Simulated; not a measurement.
**BaMg2Sb2: a trial structure relaxed**

Where does BaMg2Sb2 go from the start given, structure reported for this formula (P-3m1, No. 164)?

Computed with an electronic-structure code (DFT PBE, scalar-relativistic, plane waves, PAW, unless a step's input says otherwise).

## 1. The starting structure

The structure is trigonal, space group P-3m1 (No. 164). Conventional cell: a = 4.770 Å, b = 4.770 Å, c = 8.100 Å, α = 90.00°, β = 90.00°, γ = 120.00°. Around Ba (site symmetry -3m) lie 6 Sb at 3.51 Å. Around Mg (site symmetry 3m) lie 4 Sb at 2.89 Å. Around Sb (site symmetry 3m) lie 4 Mg at 2.89 Å.

Coordinates:

```xyz
5
Lattice="4.7700 0.0000 0.0000 -2.3850 4.1309 0.0000 0.0000 0.0000 8.1000" Properties=species:S:1:pos:R:3 pbc="T T T"
Ba    0.0000    0.0000    0.0000
Mg    0.0000    2.7540    5.0601
Mg    2.3850    1.3770    3.0399
Sb    0.0000    2.7540    2.1708
Sb    2.3850    1.3770    5.9292
```

## 2. Probe: one point at the start

Input file input.yaml:

```yaml
crystal:
  lattice:
    - [4.7699994908, 0.0, 0.0]
    - [-2.3849997454, 4.130940735, 0.0]
    - [0.0, 0.0, 8.1]
  atoms:
    - { symbol: Ba, position: [0.0, 0.0, 0.0] }
    - { symbol: Mg, position: [0.3333333333, 0.6666666667, 0.6247] }
    - { symbol: Mg, position: [0.6666666667, 0.3333333333, 0.3753] }
    - { symbol: Sb, position: [0.3333333333, 0.6666666667, 0.268] }
    - { symbol: Sb, position: [0.6666666667, 0.3333333333, 0.732] }
basis:
  ecutwfc: 420
kpoints:
  mp_grid: { grid: [6, 6, 2] }
hamiltonian:
  xc: pbe
scf:
  occupations: { method: gaussian, width: 0.1 }
  lower_state_search: "off"
output:
  forces: true
  stress: true
  eigenvalues: true
```

Run with:

```sh
dft run input.yaml --threads 1 --pin off --max-ram 2560MiB --backend cpu --events-out ev --progress --plain --runs-dir out
```

Output, cut to the lines that bear on the results:

```text
Warning: RAYON_NUM_THREADS=1 ignored (pool sized by the plan → 1); use --threads N
[...]
Pseudopotentials: kind: paw
Pseudopotential: Ba, paw, valence charge 10, recommended cutoff 420 eV (normal), Ba.paw
Pseudopotential: Mg, paw, valence charge 10, recommended cutoff 420 eV (normal), Mg.paw
Pseudopotential: Sb, paw, valence charge 15, recommended cutoff 420 eV (normal), Sb.paw
Functional definition: PBE
[...]
Crystal: 5 atoms, lattice volume = 159.607 Å³
Basis set: ecut = 420 eV, 3105 PW (Γ), exchange–correlation on 64×64×120 points (8 copies of the dense FFT grid, shifted against one another)
Bands: 36, of which v1, the nominal top of the filled ones, is band 30 counted from 1 (29 counted from 0)
Symmetry: 12 space group operations
Space group: P-3m1 (ITA 164), of the structure as read, at distance tolerance 5.4e-5 Å
k-points: 14 of 72
[...]
SCF iter   1: F=—  HF=-22770.056490 eV  |F-HF|=—  |Δ(HF+E_count)|=         —  Δρ=1.47e-3  dr2=6.55e-3  ethr=1.77e-3  ⟨swp⟩=8.4  Hψ=2376  notcnv=0
[...]
SCF iter   7: F=-22770.053185 eV  HF=-22770.053185 eV  |F-HF|=5.43e-8  |Δ(HF+E_count)|=   4.00e-7  Δρ=5.37e-6  dr2=7.68e-8  ethr=1.67e-10  ⟨swp⟩=6.7  Hψ=2837  notcnv=0
[...]
SCF converged after 7 iterations
Free energy (F): -22770.053185 eV
[...]
E sigma→0 (E₀):  -22770.053185 eV
Fermi energy:    7.384888 eV
[...]
--- Forces (eV/Å), atoms counted from 1 ---
  atom   1  Ba     0.00000000     0.00000000     0.00000000
  atom   2  Mg     0.00000000    -0.00000000    -0.00794068
  atom   3  Mg     0.00000000     0.00000000     0.00794068
  atom   4  Sb     0.00000000    -0.00000000    -0.08863561
  atom   5  Sb    -0.00000000     0.00000000     0.08863561
[...]
--- Stress (GPa, compression-positive) ---
        1.148139       0.000000       0.000000
       -0.000000       1.148139      -0.000000
        0.000000      -0.000000       1.256763
  P = ⅓ Tr σ = 1.1843 GPa (11.843 kbar)
--- Band table (eV; the first three rows and the last of 14) ---
[...]
```

Run time: 5.6 s. Hardware: 1 thread of Arm Neoverse V2, shared host; peak memory 0.41 GiB.

Read-out: pressure 1.2 GPa, largest force 0.09 eV/Å, gap on this mesh 0.87 eV. By this gap the next run takes a mesh of 6×6×4 and a smearing of 0.02 eV.

## 3. The relaxation

input.yaml: that of step 2 with these lines changed.

```diff
@@ -14,3 +14,3 @@
 kpoints:
-  mp_grid: { grid: [6, 6, 2] }
+  mp_grid: { grid: [6, 6, 4] }
 hamiltonian:
@@ -18,4 +18,3 @@
 scf:
-  occupations: { method: gaussian, width: 0.1 }
-  lower_state_search: "off"
+  occupations: { method: gaussian, width: 0.02 }
 output:
@@ -24 +23,6 @@
   eigenvalues: true
+relax:
+  adjacent_minimum: "off"
+  f_tol: 0.01
+  max_steps: 80
+  cell: { stress_tol: 0.05 }
```

Run with:

```sh
dft run input.yaml --threads 1 --pin off --max-ram 2560MiB --backend cpu --events-out ev --progress --plain --runs-dir out
```

Output:

```text
Warning: RAYON_NUM_THREADS=1 ignored (pool sized by the plan → 1); use --threads N
Engine: dft, aarch64-unknown-linux-gnu
[... 5 set-up lines as earlier in the session ...]
  parameter kappa = 0.804
  parameter beta = 0.06672455060314922
  exchange = pbe_x(kappa = kappa, mu = beta*pi^2/3)
  correlation = pbe_c(beta = beta)
Crystal: 5 atoms, lattice volume = 159.607 Å³
Basis set: ecut = 420 eV, 3105 PW (Γ), exchange–correlation on 64×64×120 points (8 copies of the dense FFT grid, shifted against one another)
Bands: 36, of which v1, the nominal top of the filled ones, is band 30 counted from 1 (29 counted from 0)
[... 2 set-up lines as earlier in the session ...]
k-points: 24 of 144
Non-local potential: Ba, projectors of the file, l = 0: 3, l = 1: 2, l = 2: 2, l = 3: 2
Non-local potential: Mg, projectors of the file, l = 0: 3, l = 1: 2, l = 2: 1
Non-local potential: Sb, projectors of the file, l = 0: 2, l = 1: 2, l = 2: 2, l = 3: 2
PAW form: soft (Blöchl's): semilocal exchange-correlation on the pseudo side does not see the compensation charge
PAW one-centre angular grid: Ba, 194 points (default); XC on 64 Gauss nodes
PAW one-centre angular grid: Mg, 110 points (default); XC on 64 Gauss nodes
PAW one-centre angular grid: Sb, 590 points (default); XC on 64 Gauss nodes
Initial density: superposition of atomic densities (neutral atoms: chi_scale 0, normalization atom), corrected by the library's trained network
Initial wavefunctions: pseudopotential atomic-orbital guess
Functional: x = pbe(κ = 0.804, μ = 0.2195149727645171), c = pbe(β = 0.06672455060314922)
SCF iter   1: F=—  HF=-22770.057446 eV  |F-HF|=—  |Δ(HF+E_count)|=         —  Δρ=1.42e-3  dr2=6.43e-3  ethr=1.77e-3  ⟨swp⟩=9.1  Hψ=4331  notcnv=0
preconditioner: auto → Resta (q_TF=auto, 2.318 Å⁻¹)  ε∞=3.3  [insulator: Δε(μ)=0.844 eV  Ē_g=9.024 eV  σ=0.020 eV  W_gap=1.00  n_scr=34 (ndim 8)  ℏωp=13.8 eV  f_vac=0.023  D(μ)=0.00/eV (n_scr^D=0)  ε∞_Penn≈3.3]
SCF iter   2: F=—  HF=-22770.056157 eV  |F-HF|=—  |Δ(HF+E_count)|=   1.29e-3  Δρ=9.37e-4  dr2=3.38e-3  ethr=1.07e-5  ⟨swp⟩=2.5  Hψ=1868  notcnv=0  defer=26
SCF iter   3: F=—  HF=-22770.056327 eV  |F-HF|=—  |Δ(HF+E_count)|=   1.71e-4  Δρ=5.93e-4  dr2=2.15e-3  ethr=5.64e-6  ⟨swp⟩=3.0  Hψ=1563  notcnv=0  defer=26
SCF iter   4: F=—  HF=-22770.055818 eV  |F-HF|=—  |Δ(HF+E_count)|=   5.09e-4  Δρ=2.53e-4  dr2=3.32e-4  ethr=3.59e-6  ⟨swp⟩=2.0  Hψ=953  notcnv=0  defer=26
SCF iter   5: F=—  HF=-22770.055743 eV  |F-HF|=—  |Δ(HF+E_count)|=   7.50e-5  Δρ=5.58e-5  dr2=9.31e-6  ethr=5.54e-7  ⟨swp⟩=2.0  Hψ=1406  notcnv=0  defer=26
SCF iter   6: F=—  HF=-22770.055798 eV  |F-HF|=—  |Δ(HF+E_count)|=   5.52e-5  Δρ=2.97e-5  dr2=5.18e-6  ethr=1.55e-8  ⟨swp⟩=2.2  Hψ=1536  notcnv=0  defer=27
SCF iter   7: F=—  HF=-22770.055798 eV  |F-HF|=—  |Δ(HF+E_count)|=   6.08e-7  Δρ=7.03e-6  dr2=1.12e-7  ethr=8.64e-9  ⟨swp⟩=2.3  Hψ=1178  notcnv=0  defer=27
SCF iter   8: F=-22770.055798 eV  HF=-22770.055798 eV  |F-HF|=1.63e-9  |Δ(HF+E_count)|=   1.38e-7  Δρ=1.39e-6  dr2=6.84e-9  ethr=1.67e-10  ⟨swp⟩=10.2  Hψ=4466  notcnv=0
SCF 1 converged in 8 iterations: F = -22770.055798 eV  dr2 = 6.84e-9
relax step   1: F+E_penalty+E_count = -22770.05579776 eV  Δ(F+E_penalty+E_count) = +0.000e0 eV  max|allowed force component| = 9.271e-2 eV/Å  Δτ_max = 0.0000 Å  P = +1.178 GPa  Ω = 159.607 Å³  (8 SCF iters, dr2 threshold 1.00e-7 eV, accepted)
Crystal: 5 atoms, lattice volume = 164.944 Å³
Basis set: ecut = 420 eV, 3171 PW (Γ), exchange–correlation on 64×64×120 points (8 copies of the dense FFT grid, shifted against one another)
Initial density: handed on by an earlier stage of this run
Initial wavefunctions: those handed on with the density
iter 1 solved again at ethr=1.64e-5 eV; its pass at ethr=3.10e-3 eV (dr2=9.84e-3 eV) is discarded
SCF iter   1: F=—  HF=-22770.073727 eV  |F-HF|=—  |Δ(HF+E_count)|=         —  Δρ=1.08e-3  dr2=1.04e-2  ethr=1.64e-5  ⟨swp⟩=2.8  Hψ=5412  notcnv=0
preconditioner: auto → Resta (q_TF=auto, 2.305 Å⁻¹)  ε∞=3.3  [insulator: Δε(μ)=0.930 eV  Ē_g=8.954 eV  σ=0.020 eV  W_gap=1.00  n_scr=36 (ndim 8)  ℏωp=13.6 eV  f_vac=0.026  D(μ)=0.00/eV (n_scr^D=0)  ε∞_Penn≈3.3]
SCF iter   2: F=—  HF=-22770.071651 eV  |F-HF|=—  |Δ(HF+E_count)|=   2.08e-3  Δρ=5.39e-4  dr2=7.10e-4  ethr=1.64e-5  ⟨swp⟩=3.0  Hψ=1196  notcnv=0
SCF iter   3: F=—  HF=-22770.071720 eV  |F-HF|=—  |Δ(HF+E_count)|=   6.88e-5  Δρ=3.06e-4  dr2=2.21e-4  ethr=1.18e-6  ⟨swp⟩=2.1  Hψ=1322  notcnv=0
SCF iter   4: F=—  HF=-22770.071836 eV  |F-HF|=—  |Δ(HF+E_count)|=   1.16e-4  Δρ=1.50e-4  dr2=4.97e-5  ethr=3.69e-7  ⟨swp⟩=2.0  Hψ=1376  notcnv=0
SCF iter   5: F=—  HF=-22770.071832 eV  |F-HF|=—  |Δ(HF+E_count)|=   3.68e-6  Δρ=4.88e-5  dr2=4.68e-6  ethr=8.28e-8  ⟨swp⟩=2.0  Hψ=1487  notcnv=0
SCF iter   6: F=-22770.071836 eV  HF=-22770.071836 eV  |F-HF|=3.46e-7  |Δ(HF+E_count)|=   3.26e-6  Δρ=1.15e-5  dr2=3.80e-7  ethr=8.33e-10  ⟨swp⟩=5.6  Hψ=5194  notcnv=0
SCF 2 converged in 6 iterations: F = -22770.071836 eV  dr2 = 3.80e-7
relax step   2: F+E_penalty+E_count = -22770.07183601 eV  Δ(F+E_penalty+E_count) = -1.604e-2 eV  max|allowed force component| = 6.252e-2 eV/Å  Δτ_max = 0.0154 Å  P = -0.172 GPa  Ω = 164.944 Å³  energy of the carried Pulay correction = -4.087e-4 eV  (6 SCF iters, dr2 threshold 5.00e-7 eV, accepted)
Crystal: 5 atoms, lattice volume = 164.463 Å³
iter 1 solved again at ethr=6.14e-7 eV; its pass at ethr=3.10e-3 eV (dr2=3.68e-4 eV) is discarded
SCF iter   1: F=—  HF=-22770.073009 eV  |F-HF|=—  |Δ(HF+E_count)|=         —  Δρ=4.66e-4  dr2=3.08e-4  ethr=6.14e-7  ⟨swp⟩=3.0  Hψ=5213  notcnv=0
preconditioner: auto → Resta (q_TF=auto, 2.306 Å⁻¹)  ε∞=3.3  [insulator: Δε(μ)=0.899 eV  Ē_g=8.964 eV  σ=0.020 eV  W_gap=1.00  n_scr=36 (ndim 8)  ℏωp=13.6 eV  f_vac=0.023  D(μ)=0.00/eV (n_scr^D=0)  ε∞_Penn≈3.3]
SCF iter   2: F=—  HF=-22770.072937 eV  |F-HF|=—  |Δ(HF+E_count)|=   7.21e-5  Δρ=2.40e-4  dr2=7.24e-5  ethr=5.14e-7  ⟨swp⟩=2.3  Hψ=1397  notcnv=0
SCF iter   3: F=—  HF=-22770.072982 eV  |F-HF|=—  |Δ(HF+E_count)|=   4.57e-5  Δρ=3.15e-5  dr2=2.81e-6  ethr=1.21e-7  ⟨swp⟩=2.1  Hψ=1163  notcnv=0
SCF iter   4: F=—  HF=-22770.072983 eV  |F-HF|=—  |Δ(HF+E_count)|=   5.14e-7  Δρ=1.18e-5  dr2=6.70e-7  ethr=4.68e-9  ⟨swp⟩=2.0  Hψ=1434  notcnv=0
SCF iter   5: F=-22770.072983 eV  HF=-22770.072983 eV  |F-HF|=1.23e-8  |Δ(HF+E_count)|=   1.52e-7  Δρ=4.01e-6  dr2=8.65e-8  ethr=4.07e-10  ⟨swp⟩=7.1  Hψ=4364  notcnv=0
SCF 3 converged in 5 iterations: F = -22770.072983 eV  dr2 = 8.65e-8
relax step   3: F+E_penalty+E_count = -22770.07298298 eV  Δ(F+E_penalty+E_count) = -1.147e-3 eV  max|allowed force component| = 1.362e-2 eV/Å  Δτ_max = 0.0121 Å  P = -0.020 GPa  Ω = 164.463 Å³  energy of the carried Pulay correction = -3.724e-4 eV  (5 SCF iters, dr2 threshold 2.44e-7 eV, accepted)
Crystal: 5 atoms, lattice volume = 164.303 Å³
iter 1 solved again at ethr=3.27e-8 eV; its pass at ethr=3.10e-3 eV (dr2=1.96e-5 eV) is discarded
SCF iter   1: F=—  HF=-22770.073001 eV  |F-HF|=—  |Δ(HF+E_count)|=         —  Δρ=1.35e-4  dr2=2.48e-5  ethr=3.27e-8  ⟨swp⟩=3.0  Hψ=5155  notcnv=0
preconditioner: auto → Resta (q_TF=auto, 2.307 Å⁻¹)  ε∞=3.3  [insulator: Δε(μ)=0.897 eV  Ē_g=8.965 eV  σ=0.020 eV  W_gap=1.00  n_scr=36 (ndim 8)  ℏωp=13.6 eV  f_vac=0.022  D(μ)=0.00/eV (n_scr^D=0)  ε∞_Penn≈3.3]
SCF iter   2: F=—  HF=-22770.073058 eV  |F-HF|=—  |Δ(HF+E_count)|=   5.71e-5  Δρ=7.02e-5  dr2=5.07e-6  ethr=3.27e-8  ⟨swp⟩=2.0  Hψ=1293  notcnv=0
SCF iter   3: F=—  HF=-22770.073056 eV  |F-HF|=—  |Δ(HF+E_count)|=   1.52e-6  Δρ=1.78e-5  dr2=5.43e-7  ethr=8.45e-9  ⟨swp⟩=2.0  Hψ=1069  notcnv=0
SCF iter   4: F=—  HF=-22770.073056 eV  |F-HF|=—  |Δ(HF+E_count)|=   1.60e-7  Δρ=4.21e-6  dr2=4.84e-8  ethr=9.06e-10  ⟨swp⟩=2.4  Hψ=1484  notcnv=0
SCF iter   5: F=-22770.073056 eV  HF=-22770.073056 eV  |F-HF|=9.24e-10  |Δ(HF+E_count)|=   2.73e-8  Δρ=1.06e-6  dr2=3.90e-9  ethr=1.93e-11  ⟨swp⟩=5.5  Hψ=3831  notcnv=0
SCF 4 converged in 5 iterations: F = -22770.073056 eV  dr2 = 3.90e-9
relax step   4: F+E_penalty+E_count = -22770.07305648 eV  Δ(F+E_penalty+E_count) = -7.350e-5 eV  max|allowed force component| = 2.017e-3 eV/Å  Δτ_max = 0.0029 Å  P = +0.008 GPa  Ω = 164.303 Å³  energy of the carried Pulay correction = -3.603e-4 eV  (5 SCF iters, dr2 threshold 1.16e-8 eV, accepted)
Basis set: ecut = 420 eV, 3171 PW (Γ), exchange–correlation on 72×72×120 points (8 copies of the dense FFT grid, shifted against one another)
Initial wavefunctions: pseudopotential atomic-orbital guess (no wavefunctions were taken with the density)
iter 1 solved again at ethr=1.21e-6 eV; its pass at ethr=3.10e-3 eV (dr2=7.29e-4 eV) is discarded
SCF iter   1: F=—  HF=-22770.073353 eV  |F-HF|=—  |Δ(HF+E_count)|=         —  Δρ=3.36e-5  dr2=9.57e-8  ethr=1.21e-6  ⟨swp⟩=3.0  Hψ=6732  notcnv=0
eigensolver tolerance schedule: the retry pair's looser diagonalisation over-reported the residual by 7611.62 of it (diagonalisation noise at an unbounded share of the residual, at the tolerance the schedule requests for it); recorded, not acted on — ethr = c·dr2/N_el stays at c = 1.0e-1
preconditioner: auto → Resta (q_TF=auto, 2.307 Å⁻¹)  ε∞=3.3  [insulator: Δε(μ)=0.898 eV  Ē_g=8.965 eV  σ=0.020 eV  W_gap=1.00  n_scr=36 (ndim 8)  ℏωp=13.6 eV  f_vac=0.022  D(μ)=0.00/eV (n_scr^D=0)  ε∞_Penn≈3.3]
SCF iter   2: F=—  HF=-22770.073387 eV  |F-HF|=—  |Δ(HF+E_count)|=   3.42e-5  Δρ=1.68e-5  dr2=2.16e-8  ethr=1.60e-10  ⟨swp⟩=3.5  Hψ=2345  notcnv=0
SCF iter   3: F=—  HF=-22770.073396 eV  |F-HF|=—  |Δ(HF+E_count)|=   8.12e-6  Δρ=4.99e-6  dr2=2.08e-9  ethr=3.60e-11  ⟨swp⟩=2.0  Hψ=1571  notcnv=0
SCF iter   4: F=—  HF=-22770.073396 eV  |F-HF|=—  |Δ(HF+E_count)|=   7.60e-7  Δρ=2.98e-7  dr2=9.81e-11  ethr=3.47e-12  ⟨swp⟩=2.5  Hψ=1579  notcnv=0
SCF iter   5: F=-22770.073396 eV  HF=-22770.073396 eV  |F-HF|=4.37e-11  |Δ(HF+E_count)|=  8.00e-11  Δρ=7.75e-8  dr2=1.80e-11  ethr=1.00e-12  ⟨swp⟩=5.7  Hψ=3980  notcnv=0
SCF 5 converged in 5 iterations: F = -22770.073396 eV  dr2 = 1.80e-11
relax step   5: F+E_penalty+E_count = -22770.07339627 eV  Δ(F+E_penalty+E_count) = -3.398e-4 eV  max|allowed force component| = 2.010e-3 eV/Å  Δτ_max = 0.0000 Å  P = +0.006 GPa  Ω = 164.303 Å³  stress off target by 1.02e-2 GPa  SCF on the basis re-selected at this cell (its energy is not comparable with the rows above)  (5 SCF iters)
basis re-selected at this cell: Δ(F+E_penalty+E_count) = -3.398e-4 eV, ΔP = -0.002 GPa vs the last step (what re-selecting the basis moved, of the pressure what is left beyond the Pulay correction that the steps carried, after the strain that the cell walked since its last selection, with what the two solves' SCF thresholds leave and, on support functions, any second-order correction that the steps lacked; it is no measure of the basis error at this ecutwfc). The dense FFT grid was sized anew with the basis: this SCF ran on 36×36×60 points, the steps before it on 32×32×60, so part of this shift can come from that change (see relax.cell in the input reference). This SCF's stress stands 1.02e-2 GPa from its target on what of the cell is left free (relax.cell.stress_tol is 5.00e-2 GPa) and its largest allowed force component is 2.01e-3 eV/Å (relax.f_tol is 1.00e-2 eV/Å): within both
SCF converged after 5 iterations
Free energy (F): -22770.073396 eV
Harris-Foulkes:  -22770.073396 eV  (|F-HF|=4.37e-11)
Internal energy: -22770.073396 eV  (E = F + TS)
E sigma→0 (E₀):  -22770.073396 eV
Fermi energy:    7.117127 eV
--- Per-component energies (eV) ---
  E_band       = -1154.858001
  E_kinetic    = 734.740937
  E_local      = -7597.774829  (includes V_loc(G=0)·N_el)
  E_nonlocal   = 974.457876
  E_hartree    = 3112.658596
  E_xc         = -503.005969
  E_vxc        = -403.232531  (∫ρ·V_xc dr)
  E_paw        = -14965.314384  (= ΣΔE_a)
  E_vpaw       = -1088.366487  (= ΣTr[D̂ρ^β])
  E_aug_tail   = -0.000012  (compensation charges beyond the density's cutoff)
  E_ewald      = -4525.835611
  E_smearing   = -0.000000  (= −TS)
  E_closure    = 0.000000  (closes the sum)
  Σ components = -22770.073396   (vs F -22770.073396, Δ=0.00e0)
--- Forces (eV/Å), atoms counted from 1 ---
  atom   1  Ba    -0.00000000     0.00000000     0.00000000
  atom   2  Mg     0.00000000     0.00000000     0.00024034
  atom   3  Mg    -0.00000000    -0.00000000    -0.00024034
  atom   4  Sb     0.00000000     0.00000000     0.00201025
  atom   5  Sb    -0.00000000    -0.00000000    -0.00201025
  max |Σ_I F_I| component: 4.16e-17 eV/Å
--- Stress (GPa, compression-positive) ---
        0.010198      -0.000000       0.000000
       -0.000000       0.010198       0.000000
        0.000000       0.000000      -0.001711
  P = ⅓ Tr σ = 0.0062 GPa (0.062 kbar)
--- Band table (eV; the first three rows and the last of 24) ---
  k-point 0: bands = ["-69.1828", "-69.1824", "-35.9391", "-35.9369", "-35.9369", "-35.9361", "-35.9341", "-35.9341", "-21.0326", "-20.9712", "-20.9712", "-20.9707", "-20.9707", "-20.9651", "-20.9645", "-20.9553", "-20.9553", "-20.9551", "-20.9551", "-6.3843", "-6.1849", "-6.1849", "-2.4315", "-1.4817", "3.2767", "5.7455", "5.7455", "6.6080", "6.6681", "6.6681", "8.1438", "8.1534", "8.8271", "9.3710", "9.3710", "9.6867"]
  k-point 1: bands = ["-69.1828", "-69.1824", "-35.9391", "-35.9369", "-35.9369", "-35.9361", "-35.9341", "-35.9341", "-21.0326", "-20.9712", "-20.9712", "-20.9706", "-20.9706", "-20.9651", "-20.9646", "-20.9553", "-20.9553", "-20.9551", "-20.9551", "-6.3870", "-6.1849", "-6.1849", "-2.3206", "-1.6368", "3.5803", "5.7830", "5.8430", "5.8430", "6.4779", "6.4779", "8.1014", "8.8351", "9.2099", "9.2739", "9.2739", "10.0233"]
  k-point 2: bands = ["-69.1828", "-69.1824", "-35.9391", "-35.9369", "-35.9369", "-35.9361", "-35.9341", "-35.9341", "-21.0326", "-20.9713", "-20.9713", "-20.9706", "-20.9706", "-20.9650", "-20.9646", "-20.9553", "-20.9553", "-20.9552", "-20.9552", "-6.3897", "-6.1849", "-6.1849", "-2.1119", "-1.8874", "4.0963", "4.9803", "6.0753", "6.0753", "6.1638", "6.1638", "8.0866", "8.9527", "9.1784", "9.1784", "10.1666", "10.7080"]
  k-point 23: bands = ["-69.1826", "-69.1826", "-35.9387", "-35.9387", "-35.9373", "-35.9344", "-35.9344", "-35.9337", "-21.0631", "-20.9711", "-20.9709", "-20.9709", "-20.9644", "-20.9644", "-20.9566", "-20.9552", "-20.9551", "-20.9551", "-20.9235", "-6.3633", "-6.3633", "-6.2670", "-1.4989", "-1.4989", "3.5640", "3.5640", "4.4454", "4.7835", "5.4273", "5.4273", "8.7551", "8.7551", "10.2798", "10.3026", "11.1325", "11.1325"]
--- Relaxed structure (4 steps of the walk, 4 accepted, 1 SCFs on fresh bases) ---
  F+E_penalty+E_count = -22770.07339627 eV   max|allowed force component| = 2.010e-3 eV/Å   (the final SCF, on the basis selected at the relaxed cell)
  cell:  # Å, volume = 164.3034 Å³
    - [4.8131113001381856, 0.0, 7.097359154704794e-18]
    - [-2.4065556500690928, 4.168276657161616, -3.548679577352396e-18]
    - [1.205212060598472e-17, 4.6014500838099696e-33, 8.189625036886046]
  atoms:
    - { symbol: Ba, position: [-7.514675057466319e-35, -4.817613557902778e-35, 4.283267841918042e-20] }
    - { symbol: Mg, position: [0.3333333333333333, 0.6666666666666666, 0.6237480489650775] }
    - { symbol: Mg, position: [0.6666666666666666, 0.3333333333333333, 0.3762519510349225] }
    - { symbol: Sb, position: [0.3333333333333333, 0.6666666666666666, 0.2672624081240052] }
    - { symbol: Sb, position: [0.6666666666666666, 0.3333333333333333, 0.7327375918759947] }
```

Run time: 37 s. Hardware: 1 thread of Arm Neoverse V2, shared host; peak memory 0.47 GiB.

Relaxation path:

| step | E - E(step 1) (eV/cell) | largest force component (eV/Å) | pressure (GPa) | volume (Å³) |
| --- | --- | --- | --- | --- |
| 1 | 0.0000 | 0.0927 | 1.18 | 159.61 |
| 2 | -0.0160 | 0.0625 | -0.17 | 164.94 |
| 3 | -0.0172 | 0.0136 | -0.02 | 164.46 |
| 4 | -0.0173 | 0.0020 | 0.01 | 164.30 |
| 5 | -0.0176 | 0.0020 | 0.01 | 164.30 |

Step 1 is the start. Step 5 repeats the geometry before it on a plane-wave basis chosen anew for that cell, so its energy need not be comparable with the rows above.

|  | before | after | change |
| --- | --- | --- | --- |
| a (Å) | 4.770 | 4.813 | +0.9 % |
| b (Å) | 4.770 | 4.813 | +0.9 % |
| c (Å) | 8.100 | 8.190 | +1.1 % |
| volume (Å³/atom) | 31.92 | 32.86 | +2.9 % |
| shortest distance (Å) | 2.888 | 2.919 | +1.1 % |
| space group (0.01 Å) | P-3m1 | P-3m1 | same |

The run keeps the 12 symmetry operations of the start, so it could not have lowered the symmetry.

[end of part 1 of 2]
